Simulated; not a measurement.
Runs of the program on Cu3O2. Symmetry: I4/mmm, No. 139, tetragonal system. The conventional cell has a = 4.046 Å, b = 4.046 Å, c = 7.347 Å, α = 90.00°, β = 90.00°, γ = 90.00°. Around Cu (site symmetry 4/mmm) lie 4 O at 2.02 Å. Around Cu (site symmetry -4m2) lie 2 O at 1.84 Å. O (site symmetry mmm) is surrounded by 4 Cu at 1.84 to 2.02 Å. The cell comes from a database or a generator and needn't be the stable form of this composition.

| level | cutoff (eV) | gap on the mesh (eV) | pressure (GPa) | relaxed volume (Å³/atom) |
| --- | --- | --- | --- | --- |
| PBEsol | 420 | none | 0.0 | 11.44 |
| RPBE | 420 | none | 0.0 | 12.69 |
| revPBE | 420 | none | 0.0 | (a) |
| r2SCAN | 500 | none | 0.0 | 11.59 |
| LDA | 420 | none | 0.0 | 10.98 |
| BLYP | 420 | none | 0.0 | (b) |

Alike in all rows: task relaxation of cell and atoms; potentials or basis built-in PAW; no spin polarisation; cell relaxed; k mesh 9 × 9 × 9; smearing fermi-dirac 0.05 eV.

**Question.** Fill in the values left out.

**Answer.** (a) 12.53; (b) 12.90.

Caveats: the plane-wave basis is chosen anew once the cell has moved, so the energies of steps on either side of that aren't comparable; an odd number of electrons without spin polarisation forces a metal; a magnetic or distorted state may lie lower; the run has no spin polarisation; semilocal functionals often make such compounds metallic where correlation or magnetic order opens a gap, which also shifts bond lengths; the PAW data sets come from PBE, with cores solved anew for the run's functional, which leaves a small shift of forces and pressure.

A gap of «none» marks a metal or a gap under the smearing width.

Runs at the PBE level aren't shown here.

Wall time of the runs with 5 atoms in the input: PBEsol cell relaxation, 45 s; revPBE cell relaxation, 48 s; RPBE cell relaxation, 48 s; LDA cell relaxation, 58 s; BLYP cell relaxation, 62 s; r2SCAN cell relaxation, 81 s. They ran on 2 threads of Arm Neoverse V1. Launch command: `dft run input.yaml --threads 2 --pin off --max-ram 5632MiB --backend cpu --events-out ev --progress --plain --runs-dir out`. The times give a sense of scale, and aren't a controlled comparison. The hosts were shared, so the times are rough. The program was a development build.
